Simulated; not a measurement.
# LaB2Rh3: electron–phonon coupling, part 4 of 4

Aim: for LaB2Rh3, find the equilibrium cell, relax to small forces and stress and compute electron–phonon coupling and what follows from it.

DFT PBE, scalar-relativistic, plane waves, PAW.

### Step 5. Phonons and their coupling to the electrons

Input file input.yaml:

```yaml
crystal:
  lattice:
    - [5.5236685118, 0.0, 0.0]
    - [-2.7618342559, 4.7836372533, 0.0]
    - [0.0, 0.0, 3.1354315994]
  atoms:
    - { symbol: La, position: [0.0, 0.0, 0.0] }
    - { symbol: B, position: [0.3333333333, 0.6666666667, 0.0] }
    - { symbol: B, position: [0.6666666667, 0.3333333333, 0.0] }
    - { symbol: Rh, position: [0.5, 0.0, 0.5] }
    - { symbol: Rh, position: [0.5, 0.5, 0.5] }
    - { symbol: Rh, position: [0.0, 0.5, 0.5] }
basis:
  ecutwfc: 420
kpoints:
  mp_grid: { grid: [10, 10, 12] }
hamiltonian:
  xc: pbe
scf:
  occupations: { method: fermi_dirac, width: 0.15 }
output:
  eigenvalues: true
phonons:
  method: dfpt
  qmesh: [2, 2, 4]
  temperatures: { t_max: 1000, t_step: 25 }
  qpath:
    path:
      - [[0.0, 0.0, 0.0], [0.5, 0.0, 0.0], [0.33333333, 0.33333333, 0.0], [0.0, 0.0, 0.0], [0.0, 0.0, 0.5], [0.5, 0.0, 0.5], [0.33333333, 0.33333333, 0.5], [0.0, 0.0, 0.5]]
      - [[0.5, 0.0, 0.5], [0.5, 0.0, 0.0]]
      - [[0.33333333, 0.33333333, 0.5], [0.33333333, 0.33333333, 0.0]]
    npoints: 8
  electrical_resistivity: { temperatures: [100, 200, 300, 500] }
  superconductivity: {}
```

Started as:

```console
$ dft run input.yaml --threads 8 --pin off --max-ram 22528MiB --backend cpu --events-out ev --progress --plain --runs-dir out
```

Standard output:

```text
Warning: phonons: the dynamical matrix that this run interpolates holds no multipole term above the dipole-dipole one, and a site of this crystal is no centre of inversion, so its interpolated transverse optical and acoustic branches and sound speeds can stay off near Gamma, and the density of states and the thermodynamics with them. What a run solves at a wave vector of phonons.qpoints, Gamma apart, where the deck admits one, is free of this, and under fd what a larger phonons.supercell samples
Warning: RAYON_NUM_THREADS=8 ignored (pool sized by the plan → 8); use --threads N
band count auto-derived: 42 (N_el = 68.0; filled up to band 34; 41 by the electrons, moments and atoms)
Engine: dft, aarch64-unknown-linux-gnu
Pseudopotentials: kind: paw
Pseudopotential: La, paw, valence charge 11, recommended cutoff 420 eV (normal), La.paw
Pseudopotential: B, paw, valence charge 3, recommended cutoff 420 eV (normal), B.paw
Pseudopotential: Rh, paw, valence charge 17, recommended cutoff 420 eV (normal), Rh.paw
Functional definition: PBE
  parameter kappa = 0.804
  parameter beta = 0.06672455060314922
  exchange = pbe_x(kappa = kappa, mu = beta*pi^2/3)
  correlation = pbe_c(beta = beta)
Crystal: 6 atoms, lattice volume = 82.848 Å³
Basis set: ecut = 420 eV, 1601 PW (Γ), exchange–correlation on 80×80×48 points (8 copies of the dense FFT grid, shifted against one another)
Bands: 42, of which v1, the nominal top of the filled ones, is band 34 counted from 1 (33 counted from 0)
Symmetry: 24 space group operations
k-points: 98 of 1200
Non-local potential: La, projectors of the file, l = 0: 3, l = 1: 2, l = 2: 2, l = 3: 3
Non-local potential: B, projectors of the file, l = 0: 2, l = 1: 2, l = 2: 1
Non-local potential: Rh, projectors of the file, l = 0: 3, l = 1: 2, l = 2: 2, l = 3: 1
PAW form: soft (Blöchl's): semilocal exchange-correlation on the pseudo side does not see the compensation charge
PAW one-centre angular grid: La, 590 points (default); XC on 64 Gauss nodes
PAW one-centre angular grid: B, 110 points (default); XC on 64 Gauss nodes
PAW one-centre angular grid: Rh, 590 points (default); XC on 64 Gauss nodes
Initial density: superposition of atomic densities (neutral atoms: chi_scale 0, normalization atom), corrected by the library's trained network
Initial wavefunctions: pseudopotential atomic-orbital guess
Functional: x = pbe(κ = 0.804, μ = 0.2195149727645171), c = pbe(β = 0.06672455060314922)
SCF iter   1: F=—  HF=-25774.683524 eV  |F-HF|=—  |Δ(HF+E_count)|=         —  Δρ=3.82e-3  dr2=7.01e-3  ethr=1.77e-3  ⟨swp⟩=4.3  Hψ=13622  notcnv=0
preconditioner: auto → Kerker (q_TF=auto, 2.640 Å⁻¹)  [metal: Δε(μ)=0.009 eV  Ē_g=7.344 eV  σ=0.150 eV  W_gap=0.02  n_scr=32 (ndim 8)  ℏωp=26.4 eV  f_vac=0.000  D(μ)=2.71/eV (n_scr^D=26)]
SCF iter   2: F=—  HF=-25774.684214 eV  |F-HF|=—  |Δ(HF+E_count)|=   6.90e-4  Δρ=1.64e-3  dr2=8.14e-4  ethr=1.03e-5  ⟨swp⟩=2.2  Hψ=7512  notcnv=0
SCF iter   3: F=—  HF=-25774.684513 eV  |F-HF|=—  |Δ(HF+E_count)|=   2.99e-4  Δρ=5.36e-4  dr2=1.31e-4  ethr=1.20e-6  ⟨swp⟩=2.0  Hψ=5501  notcnv=0
SCF iter   4: F=—  HF=-25774.684547 eV  |F-HF|=—  |Δ(HF+E_count)|=   3.39e-5  Δρ=9.45e-5  dr2=6.56e-6  ethr=1.93e-7  ⟨swp⟩=2.4  Hψ=6493  notcnv=0
SCF iter   5: F=—  HF=-25774.684546 eV  |F-HF|=—  |Δ(HF+E_count)|=   9.93e-7  Δρ=1.67e-5  dr2=1.21e-7  ethr=9.64e-9  ⟨swp⟩=2.0  Hψ=6433  notcnv=0
SCF iter   6: F=—  HF=-25774.684546 eV  |F-HF|=—  |Δ(HF+E_count)|=   4.95e-7  Δρ=4.01e-6  dr2=6.09e-9  ethr=1.78e-10  ⟨swp⟩=2.0  Hψ=7428  notcnv=0
SCF iter   7: F=—  HF=-25774.684546 eV  |F-HF|=—  |Δ(HF+E_count)|=  4.73e-10  Δρ=8.91e-7  dr2=2.94e-10  ethr=8.95e-12  ⟨swp⟩=2.4  Hψ=7531  notcnv=0
SCF iter   8: F=—  HF=-25774.684546 eV  |F-HF|=—  |Δ(HF+E_count)|=  2.18e-11  Δρ=1.33e-7  dr2=1.94e-11  ethr=1.00e-12  ⟨swp⟩=1.2  Hψ=4174  notcnv=0
SCF iter   9: F=-25774.684546 eV  HF=-25774.684546 eV  |F-HF|=3.64e-12  |Δ(HF+E_count)|=  7.28e-12  Δρ=4.20e-8  dr2=1.08e-12  ethr=1.00e-12  ⟨swp⟩=6.3  Hψ=18666  notcnv=0
SCF 1 converged in 9 iterations: F = -25774.684546 eV  dr2 = 1.08e-12
[... 3 lines left out ...]
eigensolver tolerance schedule: the retry pair's looser diagonalisation over-reported the residual by 1808224.03 of it (diagonalisation noise at an unbounded share of the residual, at the tolerance the schedule requests for it); recorded, not acted on — ethr = c·dr2/N_el stays at c = 1.0e-1
[... 11 lines left out ...]
SCF 2 converged in 7 iterations: F = -25774.684546 eV  dr2 = 1.41e-13
phonons: the bands overlap, so this run is a metal and interpolates without the dipole-dipole term. If the crystal is really an insulator or semiconductor, its LO-TO splitting is missing
NSCF: frozen V_eff on 98 k-points
NSCF: frozen V_eff on 217 k-points
DFPT response loops at q = (0, 0, 0) (fractional): preconditioner auto → Kerker (q_TF=auto, 2.640 Å⁻¹) (partly filled bands, converged f_vac=0.000); β = 1.00, the filter's whole step (`scf.mixing.beta` (0.50) is not read by the response loops under this deck's `scf.mixing.preconditioner`; to damp them name `kerker` or `kerker_dos`, under which they read `scf.mixing.beta`, and type it under 1.00, their step now; both keys bind the ground state too); Broyden in place of MSR1
NSCF: frozen V_eff on 744 k-points
DFPT response loops at q = (0, 0, 0.25) (fractional): mixed as the last ones told, above
NSCF: frozen V_eff on 434 k-points
DFPT response loops at q = (0, 0, -0.5) (fractional): mixed as the last ones told, above
NSCF: frozen V_eff on 728 k-points
DFPT response loops at q = (0, -0.5, 0) (fractional): mixed as the last ones told, above
NSCF: frozen V_eff on 1248 k-points
DFPT response loops at q = (0, -0.5, 0.25) (fractional): mixed as the last ones told, above
NSCF: frozen V_eff on 728 k-points
DFPT response loops at q = (0, -0.5, -0.5) (fractional): mixed as the last ones told, above
[... 9 lines left out ...]
SCF 3 converged in 9 iterations: F = -25774.684546 eV  dr2 = 1.05e-12
NSCF: frozen V_eff on 98 k-points
NSCF: frozen V_eff on 98 k-points
NSCF: frozen V_eff on 90 k-points
NSCF: frozen V_eff on 209 k-points
SCF converged after 9 iterations
Free energy (F): -25774.684546 eV
Harris-Foulkes:  -25774.684546 eV  (|F-HF|=3.64e-12)
Internal energy: -25774.483056 eV  (E = F + TS)
E sigma→0 (E₀):  -25774.583801 eV
Entropy (-TS):   -0.201490 eV (-33.582 meV/atom)
Fermi energy:    17.951910 eV
--- Per-component energies (eV) ---
  E_band       = -379.925950
  E_kinetic    = 2010.303023
  E_local      = -6494.268364  (includes V_loc(G=0)·N_el)
  E_nonlocal   = 1182.517425
  E_hartree    = 2434.013734
  E_xc         = -871.557567
  E_vxc        = -1062.766409  (∫ρ·V_xc dr)
  E_paw        = -16335.331882  (= ΣΔE_a)
  E_vpaw       = -883.741664  (= ΣTr[D̂ρ^β])
  E_aug_tail   = 0.002631  (compensation charges beyond the density's cutoff)
  E_ewald      = -7700.162057
  E_smearing   = -0.201490  (= −TS)
  E_closure    = 0.000000  (closes the sum)
  Σ components = -25774.684546   (vs F -25774.684546, Δ=0.00e0)
--- Band table (eV; the first three rows and the last of 98) ---
[... 4 lines left out ...]
--- Phonons (Γ-DFPT): 7 representative perturbations + reference (Σ response iterations 31) ---
  ASR residual: 2.360e-3 → 0.000e0 eV/Å²; symmetrization residual: 3.593e-7 eV/Å²
  ASR residual per site (eV/Å²): 2.83e-4 8.32e-5 8.32e-5 2.36e-3 2.27e-3 2.27e-3
  Γ frequencies (cm⁻¹): 0.00 0.00 0.00 105.11 106.82 106.82 119.60 119.60 122.00 199.32 199.32 267.90 267.90 279.10 412.70 470.97 470.97 539.27
--- Phonons (arbitrary-q DFPT): 6 irreducible q on the 2×2×4 mesh ---
  q = [0.0000, 0.0000, 0.0000] (star 1, of the zone-centre solve; hermiticity 4.15e-8, symmetrization 7.50e-10): 0.00 0.00 0.00 105.11 106.82 106.82 119.60 119.60 122.00 199.32 199.32 267.90 267.90 279.10 412.70 470.97 470.97 539.27
  q = [0.0000, 0.0000, 0.2500] (star 2, 7 solved perturbations in 2196 linear systems a pass and spin channel, the states on 372 of 1200 k-point pairs; hermiticity 5.27e-8, symmetrization 1.08e-9): 60.11 60.11 91.51 91.51 106.04 107.29 107.29 124.83 130.28 211.25 211.25 259.03 333.15 333.15 408.47 408.47 498.71 534.99
  q = [0.0000, 0.0000, -0.5000] (star 1, 7 solved perturbations in 1281 linear systems a pass and spin channel, the states on 217 of 1200 k-point pairs; hermiticity 4.05e-8, symmetrization 8.46e-13): 81.03 81.03 83.28 83.28 112.34 112.34 129.06 153.20 156.34 207.53 207.53 235.93 343.25 343.25 396.06 396.06 470.55 610.98
  q = [0.0000, -0.5000, 0.0000] (star 3, 12 solved perturbations in 3045 linear systems a pass and spin channel, the states on 364 of 1200 k-point pairs; hermiticity 1.97e-8, symmetrization 6.10e-14): 75.00 91.54 92.75 96.13 99.43 114.42 119.70 155.99 162.50 186.76 212.63 252.67 281.28 375.90 413.42 451.01 465.64 493.14
  q = [0.0000, -0.5000, 0.2500] (star 6, 12 solved perturbations in 5220 linear systems a pass and spin channel, the states on 624 of 1200 k-point pairs; hermiticity 4.01e-8, symmetrization 3.55e-14): 60.05 79.24 84.94 96.15 103.56 118.19 118.25 159.05 173.70 186.69 209.38 236.49 329.84 341.65 373.84 411.76 522.21 532.89
  q = [0.0000, -0.5000, -0.5000] (star 3, 12 solved perturbations in 3045 linear systems a pass and spin channel, the states on 364 of 1200 k-point pairs; hermiticity 3.80e-8, symmetrization 1.02e-13): 51.30 70.95 105.52 116.99 129.88 141.35 151.55 161.21 175.47 182.76 197.70 231.19 356.00 372.65 374.21 393.68 512.31 565.03
  sum rule: each row above includes the acoustic sum rule's correction from the zone centre's row sums; it moved no ω² by more than (2.50 cm⁻¹)²
  mesh force constants: q→R imaginary residual 6.41e-18; ASR residual 2.360e-3 → 0.000e0 eV/Å²; symmetrization residual 1.421e-14 eV/Å²
  interpolated dispersion: 75 rows × 18 modes
  density of states and harmonic sums: on the 14×14×20 q-mesh, interpolated from the force constants of a 2×2×4 supercell (no non-analytic term)
  largest difference from the sums on the solved wave vectors: F 4.14e-2 eV, S 5.75e-5 and C_V 1.61e-5 eV/K
  zero-point energy: 0.257333 eV/cell   skipped modes (ω ≤ 0): 3   left out of the sums: 4.25e-5 of the cell's modes: C_V's classical limit lies that fraction below 3 k_B per atom; for a crystal, a wire or a layer, F and S can be off by more, and a phonons.interpolated_qmesh denser along its periods is the remedy for the sampling
--- Electrical resistivity: potentials and phonons of a 2×2×4 supercell ---
  scattering by harmonic phonons alone, with no dipole-dipole term; scattering by other electrons, impurities, surfaces and spin disorder is left out, and so is spin–orbit coupling
  the resistivity is that of a variational response, whose dependence on the energy is improved iteratively
  at the Fermi level of each mesh (of a tensor a third of its trace):
           mesh   spin    states/(eV spin)  plasma energy (eV)         λ      λ_tr    ħω_log (meV)
       12×12×20                     1.6302              4.8453    0.7880    0.8002          15.137
         6×6×10                     1.3309              4.2163    0.6726    0.6836          14.954
          3×3×5                     1.1228              3.8746    0.6867    0.6887          14.024
  resistivity on the deck's mesh, µΩ·cm:
     T (K)       trace/3  mesh converged            xx            yy            zz    lowest order   relaxation time
    100.00      1.0687e1              no      1.3807e1      1.3807e1      4.4449e0        1.4080e1          1.0587e1
    200.00      2.8872e1              no      3.7709e1      3.7709e1      1.1196e1        3.5052e1          2.8658e1
    300.00      4.7799e1              no      6.2735e1      6.2735e1      1.7928e1        5.6755e1          4.7497e1
    500.00      8.6160e1              no      1.1370e2      1.1370e2      3.1081e1        1.0109e2          8.5675e1
  mean free path at 100 K (of a tensor a third of its trace): 22.5 nm by what each carries, 14.0 by the Fermi surface alone
  Hall coefficient in a weak field at 100 K (a third of the trace): 1.549e-9 m³/C (as a tensor it moves by 12.0 % between the two finest meshes); by each state's relaxation time: 1.504e-9 m³/C; by a constant relaxation time: 4.766e-10 m³/C
  mean free path at 200 K (of a tensor a third of its trace): 7.81 nm by what each carries, 5.28 by the Fermi surface alone
  Hall coefficient in a weak field at 200 K (a third of the trace): 1.268e-9 m³/C (as a tensor it moves by 10.4 % between the two finest meshes); by each state's relaxation time: 1.227e-9 m³/C; by a constant relaxation time: 4.795e-10 m³/C
  mean free path at 300 K (of a tensor a third of its trace): 4.67 nm by what each carries, 3.21 by the Fermi surface alone
  Hall coefficient in a weak field at 300 K (a third of the trace): 1.187e-9 m³/C (as a tensor it moves by 9.2 % between the two finest meshes); by each state's relaxation time: 1.147e-9 m³/C; by a constant relaxation time: 4.797e-10 m³/C
  mean free path at 500 K (of a tensor a third of its trace): 2.63 nm by what each carries, 1.80 by the Fermi surface alone
  Hall coefficient in a weak field at 500 K (a third of the trace): 1.153e-9 m³/C (as a tensor it moves by 7.6 % between the two finest meshes); by each state's relaxation time: 1.114e-9 m³/C; by a constant relaxation time: 4.781e-10 m³/C
  the resistivity times a path that all electrons share, by the Fermi surface of the deck's mesh alone (a third of the trace): 1.536e-15 Ω·m²
  not converged in the mesh (λ; λ_tr; the resistivity at 100 K by 30.59 %; the resistivity at 200 K by 34.51 %; the resistivity at 300 K by 36.95 %; the resistivity at 500 K by 38.85 %): between neighbouring meshes, the two finest first, λ moves by 14.65 % and 2.10 %, λ_tr by 15.41 % and 2.09 % and the resistivity by up to 38.85 % and 639.08 %; an estimate, no bound, puts it up to 5.3e-7 % above the Boltzmann equation's exact value after up to 3 iterations (at most 30 are made, fewer where the estimate is under 1.0e-6 % of each spin channel's own resistivity)
  vibrations of 16 cells: unjudged by the run; compare a larger repeat
  the changes of the potential over all sites missed a rigid shift's by 0.00 % (the site terms' by 0.03 %)
  at the force constants' own smearing the fine mesh and the k-points of their solves give squared frequencies that differ by 2.4 % of the larger at the most, at (0, -0.5, 0.25)
--- Superconductivity: potentials and phonons of a 2×2×4 supercell ---
           mesh         λ    ħω_log (meV)  μ* declared at (meV)
       12×12×20    0.7880          15.137               25.221
         6×6×10    0.6726          14.954               25.195
          3×3×5    0.6867          14.024               21.568
  λ by the species' shares of the modes' patterns: La 0.1755, B 0.1433, Rh 0.4692
  with the Fermi level up to 75.7 meV (the hardest mode) off, states and modes as they are: density of states 1.2504 to 1.7225 /eV of one spin and cell, λ 0.6233 to 0.9123
  transition temperature on the deck's mesh (K), isotropic and anisotropic, restricted to the Fermi surface (FSR) and over the full bandwidth (FBW), and the last with the density of states resolved in a narrower window:
        μ*   McMillan   Allen–Dynes      iso. FSR      iso. FBW    aniso. FSR    aniso. FBW  narrow window
      0.08      9.082         9.619         8.575         8.603         9.440         9.581          9.532
      0.10      7.979         8.403         7.325         7.355         8.258         8.393          8.351
      0.12      6.922         7.255         6.189         6.214         7.187         7.308          7.275
      0.13      6.413         6.707         5.665         5.685         6.692         6.804          6.776
      0.14      5.918         6.177         5.169         5.183         6.223         6.326          6.302
      0.16      4.974         5.174         4.261         4.260         5.363         5.443          5.430
      0.20      3.299         3.411         2.770         2.738         3.933         3.964          3.971
  isotope coefficients −∂ln Tc/∂ln M under μ* = 0.13, the force constants as they are, of the isotropic transitions restricted to the Fermi surface and over the full bandwidth: La 0.062 and 0.062, B -0.005 and -0.004, Rh 0.367 and 0.366
  gaps at the Fermi level over the full bandwidth under μ* = 0.1, 2.098 K: 0.083 to 2.662 meV
  gaps at the Fermi level over the full bandwidth under μ* = 0.13, 1.701 K: -0.025 to 2.199 meV
  gaps at the Fermi level over the full bandwidth under μ* = 0.16, 1.361 K: -0.095 to 1.790 meV
  not converged in the mesh (λ, the transition temperature): between neighbouring meshes, the two finest first, λ moves by 14.65 % and 2.10 % and the anisotropic transition temperature over the full bandwidth at μ* = 0.13 by 30.58 % and 29.54 %; converged means that the two finest part by at most 2.00 % and 5.00 %
  vibrations of 16 cells: unjudged by the run; compare a larger repeat
  the changes of the potential over all sites missed a rigid shift's by 0.00 % (the site terms' by 0.03 %)
  at the force constants' own smearing the fine mesh and the k-points of their solves give squared frequencies that differ by 2.4 % of the larger at the most, at (0, -0.5, 0.25)
```

Wall time 35 min (8 threads of Arm Neoverse V1, shared host); peak memory 11 GiB.

Frequencies at the path's corners, from the force constants of the 2×2×4 mesh (cm⁻¹):

```
point                                                             frequencies
    M      75 92 93 96 99 114 120 156 162 187 213 253 281 376 413 451 466 493
    K  73 104 104 104 104 108 140 140 162 171 237 237 297 393 393 462 472 472
    A     81 81 83 83 112 112 129 153 156 208 208 236 343 343 396 396 471 611
    L   51 71 106 117 130 141 152 161 176 183 198 231 356 373 374 394 512 565
    H   60 60 113 142 143 143 147 147 152 182 220 220 358 376 376 388 539 539
```

Phonon density of states in bins of 20 cm⁻¹:

bin centre (cm⁻¹), share of modes (%) and a bar:
```
       10        0.0 
       30        0.3 #
       50        2.9 ######
       70        6.8 ###############
       90        8.6 ###################
      110       13.4 ##############################
      130        8.2 ##################
      150        6.7 ###############
      170        3.9 #########
      190        3.4 ########
      210        6.4 ##############
      230        3.0 #######
      250        2.2 #####
      270        1.1 ###
      290        1.5 ###
      310        1.2 ###
      330        1.6 ###
      350        4.1 #########
      370        4.9 ###########
      390        3.6 ########
      410        1.5 ###
      430        1.5 ###
      450        1.8 ####
      470        1.7 ####
      490        1.5 ###
      510        3.5 ########
      530        2.0 ####
      550        1.0 ##
      570        1.0 ##
      590        0.4 #
      610        0.1
```

Harmonic thermodynamics from phthermo.tsv, per atom:

```tsv
T (K)	F_vib (meV)	S (k_B)	C_V (k_B)
0	42.9	0.00	0.00
25	42.9	0.06	0.19
50	42.4	0.36	0.76
75	41.2	0.76	1.22
100	39.2	1.16	1.56
125	36.2	1.54	1.82
150	32.5	1.89	2.03
175	28.1	2.22	2.20
200	23.0	2.52	2.33
225	17.2	2.80	2.43
250	10.9	3.06	2.52
275	4.0	3.31	2.58
300	-3.3	3.53	2.64
325	-11.2	3.75	2.69
350	-19.5	3.95	2.72
375	-28.2	4.14	2.75
400	-37.3	4.32	2.78
425	-46.8	4.49	2.80
450	-56.6	4.65	2.82
475	-66.8	4.80	2.84
500	-77.3	4.95	2.85
525	-88.1	5.09	2.87
550	-99.2	5.22	2.88
575	-110.6	5.35	2.89
600	-122.2	5.47	2.90
625	-134.1	5.59	2.90
650	-146.3	5.70	2.91
675	-158.7	5.81	2.92
700	-171.3	5.92	2.92
725	-184.2	6.02	2.93
750	-197.3	6.12	2.93
775	-210.6	6.22	2.94
800	-224.1	6.31	2.94
825	-237.8	6.40	2.94
850	-251.6	6.49	2.95
875	-265.7	6.57	2.95
900	-280.0	6.66	2.95
925	-294.4	6.74	2.96
950	-309.0	6.82	2.96
975	-323.8	6.89	2.96
1000	-338.7	6.97	2.96
```

Phonon-limited resistivity from the Boltzmann equation on a 12×12×20 mesh (μΩ·cm):

```tsv
T (K)	ρxx	ρyy	ρzz
100	13.8	13.8	4.44
200	37.7	37.7	11.2
300	62.7	62.7	17.9
500	114	114	31.1
```

Superconducting T_c against the Coulomb pseudopotential μ*, which is an input and isn't computed:

```tsv
μ*	Allen–Dynes (K)	anisotropic Eliashberg (K)
0.08	9.62	9.58
0.10	8.40	8.39
0.12	7.25	7.31
0.13	6.71	6.80
0.14	6.18	6.33
0.16	5.17	5.44
0.20	3.41	3.96
```

### Step 6. Outcome

This closing draws on all 4 parts. Changes of volume or cell count from the first structure of part 1.

| quantity | value |
| --- | --- |
| relaxed cell | a = 5.524 Å, b = 5.524 Å, c = 3.135 Å, α = 90.00°, β = 90.00°, γ = 120.00° |
| space group (0.01 Å) | P6/mmm (No. 191) |
| volume | 13.81 Å³/atom |
| highest frequency on the q mesh | 611 cm⁻¹ |
| zero-point energy | 42.9 meV/atom |
| S and C_V at 300 K | 3.53 and 2.64 k_B/atom |
| resistivity at 300 K | 63, 18 μΩ·cm |
| coupling constant λ | 0.79 |
| T_c by Allen–Dynes at μ* = 0.10 | 8.40 K |

What this shows: The cell grew by 1.3 % in volume on relaxing. PBE usually gives cells somewhat too large. No mode on the 2×2×4 mesh is imaginary. At 300 K the heat capacity has reached 88 % of the Dulong–Petit value. The electron–phonon coupling λ = 0.79 is moderate. The run reports that the fine mesh isn't converged, so these figures are loose. Against the measured T_c of LaB2Rh3, 2.05 K (“Role of electronic correlations in the Kagome lattice superconductor LaRh3B2”, 2022, arxiv:2212.02899), the calculated 8.40 K is off by +6.35 K. So large a miss can be the level of theory's own, or it may mean another phase, state or a wrong row. 2 values of this kind are on record (2.05 to 2.6 K); this one was drawn at random. T_c hangs on the chosen μ*, and spin-orbit coupling is left out. The runs treat La without spin-orbit coupling. For a metal these values are sensitive to the k mesh.
